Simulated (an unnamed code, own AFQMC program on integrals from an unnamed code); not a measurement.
**SiNH₂BrCl₂ (singlet): quantum Monte Carlo beside coupled cluster, def2-TZVP**

Aim: compute SiNH₂BrCl₂ (singlet) with auxiliary-field quantum Monte Carlo on the same integrals as coupled cluster, and set the energies side by side.

The runs use the unnamed code, Gaussian basis, and an in-house AFQMC program on its integrals; all values are calculated; def2-TZVP, frozen cores.

To be run: CCSD(T) on RHF; PBE (unrestricted); CCSD(T) on RHF; r2SCAN (unrestricted); CCSD(T) on RHF; PBE0 (unrestricted); B3LYP (unrestricted); wB97M-V (unrestricted); B2PLYP (unrestricted); Phaseless AFQMC, CISD trial on RHF; UHF.

## (1) The system

The geometry is a PBE0/def2-SVP stationary point (not a proven minimum). No spin-orbit coupling is included. The filled d shell of Br may be among the frozen orbitals whatever the setting's name suggests; the logs give the count.

7 atoms, charge 0, spin multiplicity 1.

Atoms are counted from 1 here; the program's logs count them from 0.

Bond lengths: N1–Si2 1.697 Å, N1–H6 1.014 Å, N1–H7 1.014 Å, Si2–Cl3 2.048 Å, Si2–Cl4 2.048 Å, Si2–Br5 2.221 Å. Angles: Si2–N1–H6 120.5°, Si2–N1–H7 120.5°, H6–N1–H7 112.7°, N1–Si2–Cl3 108.2°, N1–Si2–Cl4 108.1°, N1–Si2–Br5 115.4°, Cl3–Si2–Cl4 110.9°, Cl3–Si2–Br5 107.0°, Cl4–Si2–Br5 107.1°.

## (2) CCSD(T) on RHF

in.yaml

```yaml
crystal:
  periodic: [false, false, false]
  atoms:
    - {symbol: N, position_ang: [-0.220600, 0.517316, 0.982279]}
    - {symbol: Si, position_ang: [0.085329, -0.358040, -0.438521]}
    - {symbol: Cl, position_ang: [1.446873, -1.825960, -0.006087]}
    - {symbol: Cl, position_ang: [-1.682875, -1.167555, -1.081687]}
    - {symbol: Br, position_ang: [0.915020, 0.822782, -2.126173]}
    - {symbol: H, position_ang: [0.543372, 0.813255, 1.579523]}
    - {symbol: H, position_ang: [-1.025819, 1.130202, 1.044966]}
basis:
  gaussian: {orbitals: def2-TZVP}
magnetization: {spin_polarized: false}
correlation: {method: ccsd_t, electrons: outside_noble_gas, hamiltonian_folder: ham}
```

The run is started by

```sh
dft run in.yaml --threads 2 --pin off --events-out ev --progress --plain --max-ram 49920MiB --backend cuda --devices 0, --max-vram 37GiB
```

The log of the run:

```text
Functional definition: HF
  name "HF"
  cite "Fock, Z. Phys. 61, 126 (1930) doi:10.1007/BF01340294"
  parent pbe
  exchange = exact_x
  correlation = 0
1275 factors; integrals over basis functions are off by at most 1.1e-3 eV
mean field evaluation 1: about -104385.8756 eV, gradient 3.5e1 eV
mean field evaluation 2: about -104386.1277 eV, gradient 3.6e1 eV
mean field evaluation 4: about -104388.8979 eV, gradient 2.7e0 eV
mean field evaluation 8: about -104388.9393 eV, gradient 1.7e-1 eV
mean field evaluation 16: about -104387.8083 eV, gradient 1.9e1 eV
mean field -104388.93940261 eV, -3836.2227656815 hartree, gradient 2.1e-6 eV, S^2 0.000000; 0 other end points of the search recorded, 0 dependent functions left out
30 core orbitals not correlated: weight in the atoms' cores, before any rotation towards them, 1.000 or more for the frozen orbitals, at most 0.000 for the correlated occupied ones
reference -104388.93940261 eV, -3836.2227656815 hartree; 16, 16 occupied and 156, 156 virtual orbitals, 1275 factors
second order -23.13713598 eV of doubles, -0.00000000 eV of singles
cycle   1  -24.01634966 eV  change   -8.8e-1 eV  update   9.3e-2
cycle   2  -24.50038625 eV  change   -4.8e-1 eV  update   2.5e-2
cycle   3  -24.59314751 eV  change   -9.3e-2 eV  update   1.2e-2
cycle   4  -24.58411259 eV  change    9.0e-3 eV  update   2.6e-3
cycle   5  -24.58373726 eV  change    3.8e-4 eV  update   9.9e-4
cycle   6  -24.58364075 eV  change    9.7e-5 eV  update   2.8e-4
cycle   7  -24.58356067 eV  change    8.0e-5 eV  update   1.0e-4
cycle   8  -24.58359006 eV  change   -2.9e-5 eV  update   3.0e-5
perturbative correction -1.05242808 eV, -0.0386760186 hartree
Total energy: -104414.57542076 eV, -3837.1648719716 hartree
```

It took 4.5 s on 1 × NVIDIA H100 80GB HBM3 with 2 threads of AMD EPYC 7R13 (Zen 3), shared host; peak host memory 0.78 GiB.

From the report: correlation -25.6360 eV; T1 0.009; largest double amplitude 0.03.

This run also writes the integrals to the folder ham.

## (3) PBE (unrestricted)

Edit in.yaml of step 2 so:

```diff
@@ -12,3 +12,4 @@
   gaussian: {orbitals: def2-TZVP}
-magnetization: {spin_polarized: false}
-correlation: {method: ccsd_t, electrons: outside_noble_gas, hamiltonian_folder: ham}
+magnetization: {spin_polarized: true, initial_magnetization: 0}
+hamiltonian: {xc: {name: PBE}}
+output: {orbitals: {seedname: orbitals}}
```

The run is started by

```sh
dft run in.yaml --threads 2 --pin off --events-out ev --progress --plain --max-ram 16640MiB --backend cpu
```

The log of the run:

```text
Functional definition: PBE
  name "PBE"
  cite "Perdew, Burke & Ernzerhof, Phys. Rev. Lett. 77, 3865 (1996) doi:10.1103/PhysRevLett.77.3865"
  parent pbe
  parameter kappa = 0.804
  parameter beta = 0.06672455060314922
  exchange = pbe_x(kappa = kappa, mu = beta*pi^2/3)
  correlation = pbe_c(beta = beta)
1383 factors; their error is unknown
mean field evaluation 1: about -104462.6999 eV, gradient 5.1e1 eV
mean field evaluation 2: about -104421.2653 eV, gradient 9.3e1 eV
mean field evaluation 4: about -104471.9902 eV, gradient 8.5e0 eV
mean field evaluation 8: about -104472.2724 eV, gradient 2.6e-1 eV
mean field evaluation 16: about -104472.2371 eV, gradient 2.0e-4 eV
mean field -104472.23713974 eV, -3839.2839010599 hartree, gradient 3.3e-5 eV, S^2 0.000000; 0 other end points of the search recorded, 0 dependent functions left out
reference -104472.23717908 eV, -3839.2839025054 hartree; 46, 46 occupied and 156, 156 virtual orbitals, 1383 factors
Total energy: -104472.23717908 eV, -3839.2839025054 hartree
```

Run time: 4.5 s. Hardware: 2 threads of AMD EPYC 7R13 (Zen 3), shared host; peak memory 0.73 GiB.

From the report: ⟨S²⟩ of the determinant 0.000 (pure singlet: 0.00).

## (4) CCSD(T) on RHF

Edit in.yaml of step 3 so:

```diff
@@ -11,5 +11,4 @@
 basis:
-  gaussian: {orbitals: def2-TZVP}
-magnetization: {spin_polarized: true, initial_magnetization: 0}
-hamiltonian: {xc: {name: PBE}}
-output: {orbitals: {seedname: orbitals}}
+  gaussian: {orbitals: def2-TZVPP}
+magnetization: {spin_polarized: false}
+correlation: {method: ccsd_t, electrons: outside_noble_gas}
```

The run is started by

```sh
dft run in.yaml --threads 2 --pin off --events-out ev --progress --plain --max-ram 49920MiB --backend cuda --devices 0, --max-vram 37GiB
```

The log of the run, shortened:

```text
Functional definition: HF
  name "HF"
  cite "Fock, Z. Phys. 61, 126 (1930) doi:10.1007/BF01340294"
  parent pbe
[...]
1425 factors; integrals over basis functions are off by at most 8.6e-4 eV
[...]
mean field -104388.99979644 eV, -3836.2249851138 hartree, gradient 8.8e-6 eV, S^2 0.000000; 0 other end points of the search recorded, 0 dependent functions left out
30 core orbitals not correlated: weight in the atoms' cores, before any rotation towards them, 1.000 or more for the frozen orbitals, at most 0.000 for the correlated occupied ones
reference -104388.99979644 eV, -3836.2249851138 hartree; 16, 16 occupied and 187, 187 virtual orbitals, 1425 factors
second order -23.52684115 eV of doubles, -0.00000000 eV of singles
cycle   1  -24.34741122 eV  change   -8.2e-1 eV  update   9.3e-2
[...]
cycle   8  -24.91627189 eV  change   -2.6e-5 eV  update   3.0e-5
perturbative correction -1.07332680 eV, -0.0394440325 hartree
Total energy: -104414.98939513 eV, -3837.1800852494 hartree
```

Wall time 4.9 s (1 × NVIDIA H100 80GB HBM3 with 2 threads of AMD EPYC 7R13 (Zen 3), shared host); peak host memory 0.79 GiB.

From the report: correlation -25.9896 eV; T1 0.009; largest double amplitude 0.02.

## (5) r2SCAN (unrestricted)

Edit in.yaml of step 4 so:

```diff
@@ -11,4 +11,4 @@
 basis:
-  gaussian: {orbitals: def2-TZVPP}
-magnetization: {spin_polarized: false}
-correlation: {method: ccsd_t, electrons: outside_noble_gas}
+  gaussian: {orbitals: def2-TZVP}
+magnetization: {spin_polarized: true, initial_magnetization: 0}
+hamiltonian: {xc: {name: r2SCAN}}
```

The run is started by

```sh
dft run in.yaml --threads 2 --pin off --events-out ev --progress --plain --max-ram 16640MiB --backend cpu
```

The log of the run:

```text
Functional definition: r2SCAN
  name "r2SCAN"
  cite "Furness, Kaplan, Ning, Perdew & Sun, J. Phys. Chem. Lett. 11, 8208 (2020) doi:10.1021/acs.jpclett.0c02405"
  cite "Furness, Kaplan, Ning, Perdew & Sun, J. Phys. Chem. Lett. 11, 9248 (2020) doi:10.1021/acs.jpclett.0c03077"
  parent r2scan
  parameter k0 = 0.174
  parameter k1 = 0.065
  parameter a1 = 4.9479
  exchange = r2scan_x(k0 = k0, k1 = k1, a1 = a1)
  correlation = r2scan_c
1383 factors; their error is unknown
mean field evaluation 1: about -104487.6454 eV, gradient 4.6e1 eV
mean field evaluation 2: about -104465.3308 eV, gradient 7.6e1 eV
mean field evaluation 4: about -104495.3606 eV, gradient 5.0e0 eV
mean field evaluation 8: about -104495.4446 eV, gradient 2.0e-1 eV
mean field evaluation 16: about -104495.4094 eV, gradient 1.5e-4 eV
mean field -104495.40937443 eV, -3840.1354649778 hartree, gradient 1.3e-5 eV, S^2 0.000000; 0 other end points of the search recorded, 0 dependent functions left out
reference -104495.40938592 eV, -3840.1354654001 hartree; 46, 46 occupied and 156, 156 virtual orbitals, 1383 factors
Total energy: -104495.40938592 eV, -3840.1354654001 hartree
```

Run time: 11 s. Hardware: 2 threads of AMD EPYC 7R13 (Zen 3), shared host; peak memory 0.73 GiB.

From the report: ⟨S²⟩ of the determinant 0.000 (pure singlet: 0.00).

## (6) CCSD(T) on RHF

Edit in.yaml of step 5 so:

```diff
@@ -11,4 +11,4 @@
 basis:
-  gaussian: {orbitals: def2-TZVP}
-magnetization: {spin_polarized: true, initial_magnetization: 0}
-hamiltonian: {xc: {name: r2SCAN}}
+  gaussian: {orbitals: "def2-QZVPP.json"}
+magnetization: {spin_polarized: false}
+correlation: {method: ccsd_t, electrons: outside_noble_gas}
```

The run is started by

```sh
dft run in.yaml --threads 2 --pin off --events-out ev --progress --plain --max-ram 49920MiB --backend cuda --devices 0, --max-vram 37GiB
```

The log of the run, shortened:

```text
Functional definition: HF
  name "HF"
  cite "Fock, Z. Phys. 61, 126 (1930) doi:10.1007/BF01340294"
  parent pbe
[...]
2536 factors; integrals over basis functions are off by at most 8.8e-4 eV
[...]
mean field -104391.35788610 eV, -3836.3116433103 hartree, gradient 3.2e-6 eV, S^2 0.000000; 0 other end points of the search recorded, 0 dependent functions left out
30 core orbitals not correlated: weight in the atoms' cores, before any rotation towards them, 1.000 or more for the frozen orbitals, at most 0.000 for the correlated occupied ones
reference -104391.35788610 eV, -3836.3116433103 hartree; 16, 16 occupied and 370, 370 virtual orbitals, 2536 factors
second order -25.79783727 eV of doubles, -0.00000000 eV of singles
cycle   1  -26.41018778 eV  change   -6.1e-1 eV  update   9.4e-2
[...]
cycle   8  -27.00576206 eV  change   -3.1e-5 eV  update   3.2e-5
perturbative correction -1.26598223 eV, -0.0465239887 hartree
Total energy: -104419.62963038 eV, -3837.3506107494 hartree
```

Wall time 12 s (1 × NVIDIA H100 80GB HBM3 with 2 threads of AMD EPYC 7R13 (Zen 3), shared host); peak host memory 0.95 GiB.

From the report: correlation -28.2717 eV; T1 0.009; largest double amplitude 0.02.

## (7) PBE0 (unrestricted)

Edit in.yaml of step 6 so:

```diff
@@ -11,4 +11,5 @@
 basis:
-  gaussian: {orbitals: "def2-QZVPP.json"}
-magnetization: {spin_polarized: false}
-correlation: {method: ccsd_t, electrons: outside_noble_gas}
+  gaussian: {orbitals: def2-TZVP}
+magnetization: {spin_polarized: true, initial_magnetization: 0}
+hamiltonian: {xc: {name: PBE0}}
+output: {orbitals: {seedname: orbitals}}
```

The run is started by

```sh
dft run in.yaml --threads 2 --pin off --events-out ev --progress --plain --max-ram 16640MiB --backend cpu
```

The log of the run:

```text
Functional definition: PBE0
  name "PBE0"
  cite "Adamo & Barone, J. Chem. Phys. 110, 6158 (1999) doi:10.1063/1.478522"
  cite "Perdew, Burke & Ernzerhof, Phys. Rev. Lett. 77, 3865 (1996) doi:10.1103/PhysRevLett.77.3865"
  parent pbe
  parameter a = 0.25
  parameter kappa = 0.804
  parameter beta = 0.06672455060314922
  exchange = (1 - a)*pbe_x(kappa = kappa, mu = beta*pi^2/3) + a*exact_x
  correlation = pbe_c(beta = beta)
1460 factors; their error is unknown
mean field evaluation 1: about -104471.0244 eV, gradient 4.1e1 eV
mean field evaluation 2: about -104462.7695 eV, gradient 5.6e1 eV
mean field evaluation 4: about -104476.9940 eV, gradient 2.4e0 eV
mean field evaluation 8: about -104477.0174 eV, gradient 3.5e-2 eV
mean field evaluation 16: about -104477.5599 eV, gradient 3.1e-5 eV
mean field -104477.55991117 eV, -3839.4795093017 hartree, gradient 3.1e-5 eV, S^2 0.000000; 0 other end points of the search recorded, 0 dependent functions left out
reference -104477.55994026 eV, -3839.4795103709 hartree; 46, 46 occupied and 156, 156 virtual orbitals, 1460 factors
Total energy: -104477.55994026 eV, -3839.4795103709 hartree
```

Run time: 8.5 s. Hardware: 2 threads of AMD EPYC 7R13 (Zen 3), shared host; peak memory 0.98 GiB.

From the report: ⟨S²⟩ of the determinant 0.000 (pure singlet: 0.00).

(Continued in part 2 of 2.)
